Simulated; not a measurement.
# CdTe: stress in a strained cell

Aim: deform CdTe (equal xx and yy strain of +2 %) and compute stress, forces and field gradients with LAPW, PAW and all-electron datasets made for the crystal.

Computed with an electronic-structure code (DFT PBE, scalar-relativistic, unless a step's input says otherwise).

## 1. The starting structure

Symmetry: P6_3mc, No. 186, hexagonal system. Conventional cell: a = 4.633 Å, b = 4.633 Å, c = 7.602 Å, α = 90.00°, β = 90.00°, γ = 120.00°. Cd (site symmetry 3m) has 4 Te at 2.84 to 2.85 Å as nearest neighbours. Around Te (site symmetry 3m) lie 4 Cd at 2.84 to 2.85 Å.

As a file:

```
Cd Te
1.0
     4.63327    0.00000    0.00000
    -2.31663    4.01253    0.00000
     0.00000    0.00000    7.60243
Cd Te
2 2
Cartesian
  0.0000 2.6750 0.0028
  2.3166 1.3375 3.8040
  0.0000 2.6750 2.8481
  2.3166 1.3375 6.6494
```

Atoms are numbered in the order of the input: Cd1, Cd2, Te3, Te4.

## 2. After the deformation

Space group P6_3mc before, P6_3mc after.

## 3. All-electron LAPW

File input.yaml:

```yaml
crystal:
  lattice:
    - [4.7259324973, 0.0, 0.0]
    - [-2.3629662486, 4.0927775992, 0.0]
    - [0.0, 0.0, 7.60243218]
  atoms:
    - { symbol: Cd, position: [0.3333333333, 0.6666666667, 0.00036456] }
    - { symbol: Cd, position: [0.6666666667, 0.3333333333, 0.50036456] }
    - { symbol: Te, position: [0.3333333333, 0.6666666667, 0.37463544] }
    - { symbol: Te, position: [0.6666666667, 0.3333333333, 0.87463544] }
kpoints:
  mp_grid: { grid: [8, 8, 4] }
  band_path:
    path:
      - [0.0, 0.0, 0.0]
      - [0.5, 0.0, 0.0]
      - [0.3333333333, 0.3333333333, 0.0]
      - [0.0, 0.0, 0.0]
      - [0.0, 0.0, 0.5]
      - [0.5, 0.0, 0.5]
      - [0.3333333333, 0.3333333333, 0.5]
      - [0.0, 0.0, 0.5]
      - [0.5, 0.0, 0.5]
    npoints: 5
scf:
  occupations: { method: fermi_dirac, width: 0.01 }
hamiltonian:
  xc: pbe
  pseudopotentials: { kind: all_electron, lapw: { basis_error: 0.0005 } }
output:
  forces: true
  stress: true
  eigenvalues: true
```

Launch:

```console
$ dft run input.yaml --threads 1 --pin off --max-ram 4096MiB --backend cpu --events-out ev --progress --plain --runs-dir out
```

Standard output, cut to the lines that bear on the results:

```text
LAPW: plane waves up to 8.313 Å⁻¹, error target 5.0e-4 eV per atom; small_component_spin mean_spin; Cd in spheres of 1.434 Å, 20 of its electrons in bands, Dirac shells []; Te in spheres of 1.412 Å, 24 of its electrons in bands, Dirac shells []
[...]
Pseudopotentials: kind: all_electron
Pseudopotential: Cd, LAPW, valence charge 20, Koelling and Harmon's equation, gaussian nucleus
Pseudopotential: Te, LAPW, valence charge 24, Koelling and Harmon's equation, gaussian nucleus
Functional definition: PBE
[...]
Crystal: 4 atoms, lattice volume = 147.048 Å³
Basis set: ecut = 263.3180281965839 eV, 1413 PW (Γ), exchange–correlation at level 2
Bands: 53, of which v1, the nominal top of the filled ones, is band 44 counted from 1 (43 counted from 0)
Symmetry: 12 space group operations
Space group: P63mc (ITA 186), of the structure as read, at distance tolerance 5.3e-5 Å
k-points: 30 of 256 (time reversal used)
[...]
SCF iter   1: F=—  HF=-674241.927057 eV  |F-HF|=—  |Δ(HF+E_count)|=         —  Δρ=1.96e-2  dr2=1.26e0  ethr=1.43e-3  ⟨swp⟩=2.0  Hψ=10215  notcnv=0
[...]
the basis was enlarged: its passes take 170.9 KiB over the memory plan, 1 of 1 planned eigensolver slots
[...]
SCF iter   9: F=-674241.447252 eV  HF=-674241.447252 eV  |F-HF|=4.17e-8  |Δ(HF+E_count)|=   1.78e-6  Δρ=4.40e-6  dr2=4.90e-8  ethr=1.01e-9  ⟨swp⟩=3.0  Hψ=4904  notcnv=0
[...]
NSCF: frozen V_eff on 41 k-points
SCF converged after 9 iterations
Free energy (F): -674241.447252 eV
[...]
E sigma→0 (E₀):  -674241.447252 eV
Fermi energy:    7.978694 eV
[...]
--- Forces (eV/Å), atoms counted from 1 ---
  atom   1  Cd    -0.00000000     0.00000000    -0.10921439
  atom   2  Cd     0.00000000    -0.00000000    -0.10921439
  atom   3  Te     0.00000000     0.00000000     0.10918644
  atom   4  Te    -0.00000000    -0.00000000     0.10918644
[...]
--- Stress (GPa, compression-positive) ---
       -0.824643      -0.000000       0.000000
       -0.000000      -0.824643      -0.000000
        0.000000      -0.000000       0.395320
  P = ⅓ Tr σ = -0.4180 GPa (-4.180 kbar)
--- Band table (eV; the first three rows and the last of 30) ---
[...]
```

Wall time 2.5 min (1 thread of Arm Neoverse V1, shared host); peak memory 0.58 GiB.

Read from it: pressure -0.42 GPa; gap 0.59 eV, direct at Γ; largest force 0.109 eV/Å.

## 4. Frozen-core PAW

File input.yaml:

```yaml
crystal:
  lattice:
    - [4.7259324973, 0.0, 0.0]
    - [-2.3629662486, 4.0927775992, 0.0]
    - [0.0, 0.0, 7.60243218]
  atoms:
    - { symbol: Cd, position: [0.3333333333, 0.6666666667, 0.00036456] }
    - { symbol: Cd, position: [0.6666666667, 0.3333333333, 0.50036456] }
    - { symbol: Te, position: [0.3333333333, 0.6666666667, 0.37463544] }
    - { symbol: Te, position: [0.6666666667, 0.3333333333, 0.87463544] }
kpoints:
  mp_grid: { grid: [8, 8, 4] }
scf:
  occupations: { method: fermi_dirac, width: 0.01 }
hamiltonian:
  xc: pbe
  pseudopotentials: { kind: paw }
output:
  forces: true
  stress: true
  eigenvalues: true
  efg: { contact_densities: true }
```

Launch:

```console
$ dft run input.yaml --threads 1 --pin off --max-ram 4096MiB --backend cpu --events-out ev --progress --plain --runs-dir out
```

Standard output:

```text
Cd, Te: output.efg is read without spin–orbit coupling, which moves field gradients at and beside such atoms by some per cent and up to a factor of two; PAW files take it under magnetization.noncollinear and magnetization.spin_orbit
Engine: dft
Pseudopotentials: kind: paw
Pseudopotential: Cd, paw, valence charge 20, recommended cutoff 420 eV (normal)
Pseudopotential: Te, paw, valence charge 16, recommended cutoff 420 eV (normal)
[... 1 set-up line as earlier in the session ...]
  parameter kappa = 0.804
  parameter beta = 0.06672455060314922
  exchange = pbe_x(kappa = kappa, mu = beta*pi^2/3)
  correlation = pbe_c(beta = beta)
Crystal: 4 atoms, lattice volume = 147.048 Å³
Basis set: ecut = 420 eV, 2863 PW (Γ), exchange–correlation on 64×64×108 points (8 copies of the dense FFT grid, shifted against one another)
Bands: 44, of which v1, the nominal top of the filled ones, is band 36 counted from 1 (35 counted from 0)
[... 2 set-up lines as earlier in the session ...]
k-points: 30 of 256 (time reversal used)
Non-local potential: Cd, projectors of the file, l = 0: 3, l = 1: 2, l = 2: 2, l = 3: 1
Non-local potential: Te, projectors of the file, l = 0: 2, l = 1: 2, l = 2: 2, l = 3: 2
PAW form: soft (Blöchl's): semilocal exchange-correlation on the pseudo side does not see the compensation charge
PAW one-centre angular grid: Cd, 590 points (default); XC on 64 Gauss nodes
PAW one-centre angular grid: Te, 590 points (default); XC on 64 Gauss nodes
Initial density: superposition of atomic densities (neutral atoms: chi_scale 0, normalization atom), corrected by the library's trained network
Initial wavefunctions: pseudopotential atomic-orbital guess
Functional: x = pbe(κ = 0.804, μ = 0.2195149727645171), c = pbe(β = 0.06672455060314922)
SCF iter   1: F=—  HF=-30470.653816 eV  |F-HF|=—  |Δ(HF+E_count)|=         —  Δρ=1.30e-3  dr2=6.33e-3  ethr=1.77e-3  ⟨swp⟩=7.8  Hψ=5452  notcnv=0
preconditioner: auto → Resta (q_TF=auto, 2.422 Å⁻¹)  ε∞=3.7  [insulator: Δε(μ)=0.564 eV  Ē_g=11.107 eV  σ=0.010 eV  W_gap=1.00  n_scr=34 (ndim 8)  ℏωp=18.4 eV  f_vac=0.209  D(μ)=0.00/eV (n_scr^D=0)  ε∞_Penn≈3.7]
SCF iter   2: F=—  HF=-30470.653142 eV  |F-HF|=—  |Δ(HF+E_count)|=   6.73e-4  Δρ=7.80e-4  dr2=2.05e-3  ethr=8.79e-6  ⟨swp⟩=3.0  Hψ=2377  notcnv=0  defer=83
SCF iter   3: F=—  HF=-30470.652999 eV  |F-HF|=—  |Δ(HF+E_count)|=   1.43e-4  Δρ=3.75e-4  dr2=1.55e-4  ethr=2.84e-6  ⟨swp⟩=2.2  Hψ=1940  notcnv=0  defer=53
automatic band count: iteration 3 solves 43 bands in place of 44: the levels show a gap, and the empty bands left out lie too high to hold charge; the band table lists the bands solved (type scf.n_extra_bands for more)
SCF iter   4: F=—  HF=-30470.652984 eV  |F-HF|=—  |Δ(HF+E_count)|=   1.51e-5  Δρ=1.06e-4  dr2=2.86e-5  ethr=2.15e-7  ⟨swp⟩=2.0  Hψ=2185  notcnv=0  defer=53
SCF iter   5: F=—  HF=-30470.652998 eV  |F-HF|=—  |Δ(HF+E_count)|=   1.42e-5  Δρ=4.55e-5  dr2=6.16e-6  ethr=3.97e-8  ⟨swp⟩=2.0  Hψ=1777  notcnv=0  defer=53
SCF iter   6: F=—  HF=-30470.653005 eV  |F-HF|=—  |Δ(HF+E_count)|=   6.44e-6  Δρ=1.27e-5  dr2=4.63e-7  ethr=8.56e-9  ⟨swp⟩=2.0  Hψ=1777  notcnv=0  defer=53
SCF iter   7: F=-30470.653006 eV  HF=-30470.653006 eV  |F-HF|=3.29e-8  |Δ(HF+E_count)|=   7.38e-7  Δρ=5.15e-6  dr2=4.97e-8  ethr=1.39e-10  ⟨swp⟩=9.7  Hψ=5830  notcnv=0
SCF 1 converged in 7 iterations: F = -30470.653006 eV  dr2 = 4.97e-8
SCF converged after 7 iterations
Free energy (F): -30470.653006 eV
Harris-Foulkes:  -30470.653006 eV  (|F-HF|=3.29e-8)
Internal energy: -30470.653006 eV  (E = F + TS)
E sigma→0 (E₀):  -30470.653006 eV
Fermi energy:    6.717215 eV
--- Per-component energies (eV) ---
  E_band       = -1641.436137
  E_kinetic    = 1368.669489
  E_local      = -11198.712574  (includes V_loc(G=0)·N_el)
  E_nonlocal   = -553.424852
  E_hartree    = 5616.810548
  E_xc         = -600.623068
  E_vxc        = -649.565298  (∫ρ·V_xc dr)
  E_paw        = -17492.206162  (= ΣΔE_a)
  E_vpaw       = -1842.030458  (= ΣTr[D̂ρ^β])
  E_aug_tail   = -0.000322  (compensation charges beyond the density's cutoff)
  E_ewald      = -7611.166066
  E_smearing   = -0.000000  (= −TS)
  E_closure    = -0.000000  (closes the sum)
  Σ components = -30470.653006   (vs F -30470.653006, Δ=0.00e0)
--- Forces (eV/Å), atoms counted from 1 ---
  atom   1  Cd     0.00000000    -0.00000000    -0.10906329
  atom   2  Cd     0.00000000     0.00000000    -0.10906329
  atom   3  Te     0.00000000    -0.00000000     0.10906881
  atom   4  Te    -0.00000000     0.00000000     0.10906881
  max |Σ_I F_I| component: 1.11e-5 eV/Å
--- Stress (GPa, compression-positive) ---
       -0.834794      -0.000000       0.000000
       -0.000000      -0.834794       0.000000
        0.000000       0.000000       0.385234
  P = ⅓ Tr σ = -0.4281 GPa (-4.281 kbar)
--- PAW observables at the nuclei: V_zz in 10²¹ V/m², potentials from the cell's mean, atoms counted from 1 ---
  atom   1  Cd V_zz =    -1.102096   η = 0.0000   by run symmetry: allowed
            electrostatic potential = -7703.350055 V   contact ρ = 1035919.088757 e/Å³
  atom   2  Cd V_zz =    -1.102096   η = 0.0000   by run symmetry: allowed
            electrostatic potential = -7703.350055 V   contact ρ = 1035919.088757 e/Å³
  atom   3  Te V_zz =    +0.166184   η = 0.0000   by run symmetry: allowed
            electrostatic potential = -8645.437424 V   contact ρ = 1468719.080332 e/Å³
  atom   4  Te V_zz =    +0.166184   η = 0.0000   by run symmetry: allowed
            electrostatic potential = -8645.437424 V   contact ρ = 1468719.080332 e/Å³
--- Band table (eV; the first three rows and the last of 30) ---
  k-point 0: bands = ["-95.5400", "-95.5400", "-56.6024", "-56.6024", "-56.6024", "-56.6024", "-56.6022", "-56.6022", "-29.4449", "-29.4448", "-29.4415", "-29.4415", "-29.4414", "-29.4414", "-29.4366", "-29.4366", "-29.4364", "-29.4364", "-4.3509", "-4.0065", "-1.6375", "-1.6173", "-1.6173", "-1.5763", "-1.5763", "-1.4368", "-1.4368", "-1.4100", "-1.4100", "-1.1099", "2.3937", "5.6862", "5.6862", "6.3988", "6.4176", "6.4176", "7.0091", "7.9317", "10.9608", "10.9608", "11.3779", "12.1067", "12.1067"]
  k-point 1: bands = ["-95.5400", "-95.5400", "-56.6024", "-56.6024", "-56.6024", "-56.6024", "-56.6022", "-56.6022", "-29.4448", "-29.4448", "-29.4415", "-29.4415", "-29.4414", "-29.4414", "-29.4365", "-29.4365", "-29.4364", "-29.4364", "-4.2982", "-4.0536", "-1.6125", "-1.6125", "-1.5988", "-1.5835", "-1.5835", "-1.4319", "-1.4319", "-1.4129", "-1.4129", "-1.2448", "2.8290", "5.2309", "5.7821", "5.7821", "6.2972", "6.2972", "7.9789", "8.0575", "11.0706", "11.0706", "11.0816", "11.8500", "11.8500"]
  k-point 2: bands = ["-95.5400", "-95.5400", "-56.6024", "-56.6024", "-56.6024", "-56.6024", "-56.6022", "-56.6022", "-29.4448", "-29.4448", "-29.4414", "-29.4414", "-29.4414", "-29.4414", "-29.4365", "-29.4365", "-29.4365", "-29.4365", "-4.1732", "-4.1732", "-1.5992", "-1.5992", "-1.5992", "-1.5992", "-1.4655", "-1.4655", "-1.4214", "-1.4214", "-1.4214", "-1.4214", "3.8898", "3.8898", "6.0276", "6.0276", "6.0276", "6.0276", "8.3066", "8.3066", "11.3967", "11.3967", "11.3967", "11.3967", "11.6162"]
  k-point 29: bands = ["-95.5400", "-95.5400", "-56.6024", "-56.6024", "-56.6024", "-56.6024", "-56.6022", "-56.6022", "-29.4447", "-29.4447", "-29.4415", "-29.4415", "-29.4414", "-29.4414", "-29.4364", "-29.4364", "-29.4363", "-29.4363", "-3.9470", "-3.9470", "-1.5562", "-1.5562", "-1.5379", "-1.5379", "-1.4416", "-1.4416", "-1.4252", "-1.4252", "-1.0256", "-1.0256", "2.5157", "2.5157", "4.3836", "4.3836", "5.4368", "5.4368", "9.2803", "9.2803", "11.3328", "11.3328", "11.8821", "11.8821", "13.4141"]
```

It took 19 s on 1 thread of Arm Neoverse V1, shared host; peak memory 0.48 GiB.

Read from it: pressure -0.43 GPa; gap on the k mesh 0.59 eV; largest force 0.109 eV/Å; Vzz Cd1 -1.10 (η = 0.00), Te3 0.17 (η = 0.00) (10²¹ V/m²).

[end of part 1 of 2]
